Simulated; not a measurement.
# C₂H₁₂GaNSi: single points with varied inputs, part 2 of 2

Gaussian basis; the settings change from run to run. Earlier steps stand in the parts before.

## Step 8: MP2/cc-pVTZ-DK

Set apart from the defaults: charge -1, multiplicity 2, a grid of angular degree 11.

The input, in.yaml:

```yaml
crystal:
  periodic: [false, false, false]
  atoms:
    - {symbol: C, position_ang: [-0.227457, 1.334392, 1.688286]}
    - {symbol: Ga, position_ang: [1.027807, 0.158515, 0.687269]}
    - {symbol: C, position_ang: [0.819397, -1.815136, 0.834495]}
    - {symbol: N, position_ang: [0.297648, 0.478799, -1.385685]}
    - {symbol: Si, position_ang: [-1.377255, -0.002835, -1.703504]}
    - {symbol: H, position_ang: [-0.294417, 2.336525, 1.254912]}
    - {symbol: H, position_ang: [-1.236805, 0.918460, 1.742529]}
    - {symbol: H, position_ang: [0.127813, 1.457058, 2.715697]}
    - {symbol: H, position_ang: [2.486845, 0.723491, 0.392151]}
    - {symbol: H, position_ang: [1.262244, -2.344989, -0.013835]}
    - {symbol: H, position_ang: [1.333093, -2.170384, 1.732691]}
    - {symbol: H, position_ang: [-0.226839, -2.120276, 0.918301]}
    - {symbol: H, position_ang: [0.470730, 1.467678, -1.533994]}
    - {symbol: H, position_ang: [0.978069, -0.026168, -1.944126]}
    - {symbol: H, position_ang: [-1.751592, 0.264109, -3.117308]}
    - {symbol: H, position_ang: [-2.236335, 0.792332, -0.800716]}
    - {symbol: H, position_ang: [-1.472046, -1.451872, -1.426761]}
basis:
  gaussian: {orbitals: cc-pVTZ-DK, final_grid: {core_spheres: 5, valence_spheres: 4, degree: 11}}
total_charge: -1
magnetization: {spin_polarized: true, initial_magnetization: 1}
hamiltonian: {xc: {name: HF}}
correlation: {method: mp2}
output: {forces: true}
```

On the command line:

```console
dft run in.yaml --threads 4 --pin off --events-out ev --progress --plain --max-ram 11315MiB
```

Standard output:

```text
Functional definition: HF
  name "HF"
  cite "Fock, Z. Phys. 61, 126 (1930) doi:10.1007/BF01340294"
  parent pbe
  exchange = exact_x
  correlation = 0
1883 factors; integrals over basis functions are off by at most 1.2e-3 eV
mean field evaluation 1: about -64459.0801 eV, gradient 2.4e1 eV
mean field evaluation 2: about -64459.0949 eV, gradient 2.4e1 eV
mean field evaluation 4: about -64462.9570 eV, gradient 3.2e0 eV
mean field evaluation 8: about -64463.0946 eV, gradient 2.1e-1 eV
mean field evaluation 16: about -64462.8851 eV, gradient 1.9e0 eV
mean field evaluation 32: about -64462.6004 eV, gradient 1.3e0 eV
mean field -64463.09768046 eV, -2368.9751450999 hartree, gradient 2.0e-6 eV, S^2 0.755849; 7 other end points of the search recorded, 0 dependent functions left out
17 core orbitals not correlated: weight in the atoms' cores, before any rotation towards them, 1.000 or more for the frozen orbitals, at most 0.000 for the correlated occupied ones
reference -64463.09768046 eV, -2368.9751450999 hartree; 22, 21 occupied and 296, 297 virtual orbitals, 1883 factors
second order -25.60870373 eV of doubles, -0.00000000 eV of singles
the calculation of the forces begins
Total energy: -64488.70638419 eV, -2369.9162476038 hartree
Relativity: scalar
Atom 0 at    -0.227457     1.334392     1.688286 Å, force     0.177753     0.001383     0.340955 eV/Å
Atom 1 at     1.027807     0.158515     0.687269 Å, force    -0.322762     0.274162    -1.405088 eV/Å
Atom 2 at     0.819397    -1.815136     0.834495 Å, force     0.196443    -0.056474     0.324783 eV/Å
Atom 3 at     0.297648     0.478799    -1.385685 Å, force     0.473700    -0.322121     1.757415 eV/Å
Atom 4 at    -1.377255    -0.002835    -1.703504 Å, force    -0.871059    -0.122225    -0.626745 eV/Å
Atom 5 at    -0.294417     2.336525     1.254912 Å, force     0.007332    -0.213155    -0.035685 eV/Å
Atom 6 at    -1.236805     0.918460     1.742529 Å, force     0.113051     0.038720    -0.081482 eV/Å
Atom 7 at     0.127813     1.457058     2.715697 Å, force    -0.065123     0.028301     0.108295 eV/Å
Atom 8 at     2.486845     0.723491     0.392151 Å, force    -0.111165    -0.147228     0.406148 eV/Å
Atom 9 at     1.262244    -2.344989    -0.013835 Å, force    -0.118356     0.167088     0.067200 eV/Å
Atom 10 at     1.333093    -2.170384     1.732691 Å, force    -0.021205    -0.105404     0.071415 eV/Å
Atom 11 at    -0.226839    -2.120276     0.918301 Å, force     0.100535     0.074290    -0.071614 eV/Å
Atom 12 at     0.470730     1.467678    -1.533994 Å, force    -0.018732     0.862859    -0.280565 eV/Å
Atom 13 at     0.978069    -0.026168    -1.944126 Å, force     0.433728    -0.468263    -0.646376 eV/Å
Atom 14 at    -1.751592     0.264109    -3.117308 Å, force    -0.148829    -0.055916     0.019473 eV/Å
Atom 15 at    -2.236335     0.792332    -0.800716 Å, force     0.068368     0.076513     0.041522 eV/Å
Atom 16 at    -1.472046    -1.451872    -1.426761 Å, force     0.106322    -0.032530     0.010349 eV/Å
Dipole moment:     0.183406    -0.087501     0.550162 e Å
```

Run time: 52 s. Hardware: 4 threads of Intel Xeon 6975P-C, shared host; peak memory 1.7 GiB.

Largest force 1.848 eV/Å, ⟨S²⟩ 0.756.

## Step 9: HSE06/STO-3G

Options: D4 dispersion.

Changes to in.yaml since step 8:

```diff
@@ -21,7 +21,4 @@
 basis:
-  gaussian: {orbitals: cc-pVTZ-DK, final_grid: {core_spheres: 5, valence_spheres: 4, degree: 11}}
-total_charge: -1
-magnetization: {spin_polarized: true, initial_magnetization: 1}
-hamiltonian: {xc: {name: HF}}
-correlation: {method: mp2}
+  gaussian: {orbitals: STO-3G}
+hamiltonian: {xc: {name: HSE06}, dispersion: d4}
 output: {forces: true}
```

The command is unchanged.

Standard output:

```text
Functional definition: HSE06
  name "HSE06"
  cite "Heyd, Scuseria & Ernzerhof, J. Chem. Phys. 118, 8207 (2003) doi:10.1063/1.1564060"
  cite "Krukau, Vydrov, Izmaylov & Scuseria, J. Chem. Phys. 125, 224106 (2006) doi:10.1063/1.2404663"
  cite "Heyd & Scuseria, J. Chem. Phys. 120, 7274 (2004) doi:10.1063/1.1668634"
  cite "Ernzerhof & Perdew, J. Chem. Phys. 109, 3313 (1998) doi:10.1063/1.476928"
  cite "Perdew, Burke & Ernzerhof, Phys. Rev. Lett. 77, 3865 (1996) doi:10.1103/PhysRevLett.77.3865"
  parent pbe
  parameter a = 0.25
  parameter omega = 0.11/bohr
  # The whole range is PBE's own exchange, as in plane waves. The composition of these papers is wPBEh.
  exchange = pbe_x - a*pbe_x_sr(omega) + a*exact_x_sr(omega)
  correlation = pbe_c
654 factors; integrals over basis functions are off by at most 8.0e-5 eV
111 factors; integrals over basis functions are off by at most 2.0e-7 eV
mean field evaluation 1: about -62289.9949 eV, gradient 5.1e2 eV
mean field evaluation 2: about -62827.3318 eV, gradient 1.3e2 eV
mean field evaluation 4: about -62751.1460 eV, gradient 1.6e2 eV
mean field evaluation 8: about -63245.3457 eV, gradient 3.2e1 eV
mean field evaluation 16: about -63250.1948 eV, gradient 1.2e-1 eV
mean field -63250.19482295 eV, -2324.4017872216 hartree, gradient 2.2e-5 eV, S^2 0.000000; 0 other end points of the search recorded, 0 dependent functions left out
the calculation of the forces begins
reference -63250.19485270 eV, -2324.4017883147 hartree; 38, 38 occupied and 16, 16 virtual orbitals, 654 factors
Total energy: -63250.52364305 eV, -2324.4138711375 hartree
Atom 0 at    -0.227457     1.334392     1.688286 Å, force     1.735745    -1.610612    -1.841728 eV/Å
Atom 1 at     1.027807     0.158515     0.687269 Å, force     0.798947     0.148984     0.427844 eV/Å
Atom 2 at     0.819397    -1.815136     0.834495 Å, force     0.226507     2.928561    -0.610114 eV/Å
Atom 3 at     0.297648     0.478799    -1.385685 Å, force     0.190214    -0.793671     3.132419 eV/Å
Atom 4 at    -1.377255    -0.002835    -1.703504 Å, force    -1.819189    -0.582628    -0.127049 eV/Å
Atom 5 at    -0.294417     2.336525     1.254912 Å, force    -0.152162     0.147263     0.028314 eV/Å
Atom 6 at    -1.236805     0.918460     1.742529 Å, force    -0.156502     0.078581     0.056657 eV/Å
Atom 7 at     0.127813     1.457058     2.715697 Å, force    -0.004844    -0.018091    -0.007816 eV/Å
Atom 8 at     2.486845     0.723491     0.392151 Å, force    -3.044338    -1.047079     0.129660 eV/Å
Atom 9 at     1.262244    -2.344989    -0.013835 Å, force    -0.036266    -0.200432    -0.065846 eV/Å
Atom 10 at     1.333093    -2.170384     1.732691 Å, force    -0.014819     0.012827     0.000271 eV/Å
Atom 11 at    -0.226839    -2.120276     0.918301 Å, force    -0.074286    -0.167350    -0.010173 eV/Å
Atom 12 at     0.470730     1.467678    -1.533994 Å, force     0.272871     1.428503    -0.349879 eV/Å
Atom 13 at     0.978069    -0.026168    -1.944126 Å, force     0.980608    -0.653661    -0.921449 eV/Å
Atom 14 at    -1.751592     0.264109    -3.117308 Å, force     0.415538    -0.108210     0.893911 eV/Å
Atom 15 at    -2.236335     0.792332    -0.800716 Å, force     0.573946    -0.466135    -0.558563 eV/Å
Atom 16 at    -1.472046    -1.451872    -1.426761 Å, force     0.108031     0.903150    -0.176460 eV/Å
Dipole moment:    -0.469418     0.169977    -1.202578 e Å
```

Run time: 1.1 s. Hardware: 4 threads of Intel Xeon 6975P-C, shared host.

Largest force 3.237 eV/Å, dipole 6.25 D.

## Step 10: r2SCAN0/def2-SVP

Set apart from the defaults: multiplicity 3, restricted open-shell orbitals, D3(BJ) dispersion.

Changes to in.yaml since step 9:

```diff
@@ -21,4 +21,4 @@
 basis:
-  gaussian: {orbitals: STO-3G}
-hamiltonian: {xc: {name: HSE06}, dispersion: d4}
-output: {forces: true}
+  gaussian: {orbitals: def2-SVP}
+magnetization: {spin_polarized: false, initial_magnetization: 2}
+hamiltonian: {xc: {name: r2SCAN0}, dispersion: d3bj}
```

Same command.

Standard output:

```text
Warning: the engine holds no damping parameters fitted to this dispersion correction and functional, so the run takes those fitted to r2scan0 beside the three-body term, which d3bj leaves out (hamiltonian.dispersion, under Limitations)
Functional definition: r2SCAN0
  name "r2SCAN0"
  cite "Bursch, Neugebauer, Ehlert & Grimme, J. Chem. Phys. 156, 134105 (2022) doi:10.1063/5.0086040"
  cite "Furness, Kaplan, Ning, Perdew & Sun, J. Phys. Chem. Lett. 11, 8208 (2020) doi:10.1021/acs.jpclett.0c02405"
  cite "Furness, Kaplan, Ning, Perdew & Sun, J. Phys. Chem. Lett. 11, 9248 (2020) doi:10.1021/acs.jpclett.0c03077"
  parent r2scan
  parameter a = 0.25
  parameter k0 = 0.174
  parameter k1 = 0.065
  parameter a1 = 4.9479
  exchange = (1 - a)*r2scan_x(k0 = k0, k1 = k1, a1 = a1) + a*exact_x
  correlation = r2scan_c
1544 factors; integrals over basis functions are off by at most 1.4e-3 eV
mean field evaluation 1: about -63981.2269 eV, gradient 7.0e1 eV
mean field evaluation 2: about -63981.3948 eV, gradient 7.0e1 eV
mean field evaluation 4: about -63990.1757 eV, gradient 3.1e1 eV
mean field evaluation 8: about -63992.7523 eV, gradient 1.3e1 eV
mean field evaluation 16: about -63991.9277 eV, gradient 1.7e1 eV
mean field evaluation 32: about -63993.5477 eV, gradient 4.8e-6 eV
mean field evaluation 64: about -63993.3703 eV, gradient 7.2e-1 eV
mean field evaluation 96: about -63983.3980 eV, gradient 6.0e1 eV
mean field evaluation 128: about -63993.1786 eV, gradient 2.3e0 eV
mean field evaluation 160: about -63993.4357 eV, gradient 5.0e0 eV
mean field -63993.54783976 eV, -2351.7195067266 hartree, gradient 5.5e-6 eV, S^2 2.000000; 17 other end points of the search recorded, 0 dependent functions left out
reference -63993.54785282 eV, -2351.7195072065 hartree; 39, 37 occupied and 113, 115 virtual orbitals, 1544 factors
Total energy: -63993.68707302 eV, -2351.7246234544 hartree
```

Run time: 37 s. Hardware: 4 threads of Intel Xeon 6975P-C, shared host; peak memory 0.73 GiB.

## Step 11: All runs side by side

```
               level  charge  multiplicity               geometry  functions  energy (eV)   time
B2GP-PLYP/def2-mTZVP       0             1                 scaled        151   -63979.059  2.6 s
      PBE/cc-pVTZ-DK       0             1                relaxed        335   -64536.987  2.9 s
  B3LYP5/aug-cc-pVTZ       0             1                relaxed        523   -64440.248   11 s
    HSE06/def2-mTZVP       0             1  relaxed, point charge        151   -64002.857  4.7 s
      r2SCAN0/6-31G*       0             1                relaxed        123   -64003.592  2.8 s
        B3LYP5/6-31G       0             3                 shaken         93   -63992.182    6 s
      MP2/cc-pVTZ-DK      -1             2                relaxed        335   -64488.706   52 s
        HSE06/STO-3G       0             1                relaxed         54   -63250.524  1.1 s
    r2SCAN0/def2-SVP       0             3                relaxed        152   -63993.687   37 s
```

## Step 12: Summary of results

What follows sums up all 2 parts.

| quantity | value |
| --- | --- |
| runs | 9 |
| quickest | HSE06/STO-3G, 1.1 s |
| slowest | MP2/cc-pVTZ-DK, 52 s |
| spread of total energies, same state and geometry | 1286.5 eV |
| dipole, same state and geometry | 3.78 to 6.25 D |

In words: MP2/cc-pVTZ-DK took 47 times as long as HSE06/STO-3G. The jobs differ in tasks and options as well as level. The totals spread over 1286 eV; they can't be compared across methods or bases. Some of these runs are scalar-relativistic and others not, which shifts the totals of all-electron atoms past neon by several eV an atom and more; core potentials, where a basis has them, take the core out of the total altogether. At the PBE0-D4/def2-TZVP geometry and in the same state, the sound runs without point charges leave forces up to 3.24 eV/Å (HSE06/STO-3G). At that geometry and state the dipole changes by 65 % between the lowest and highest value.
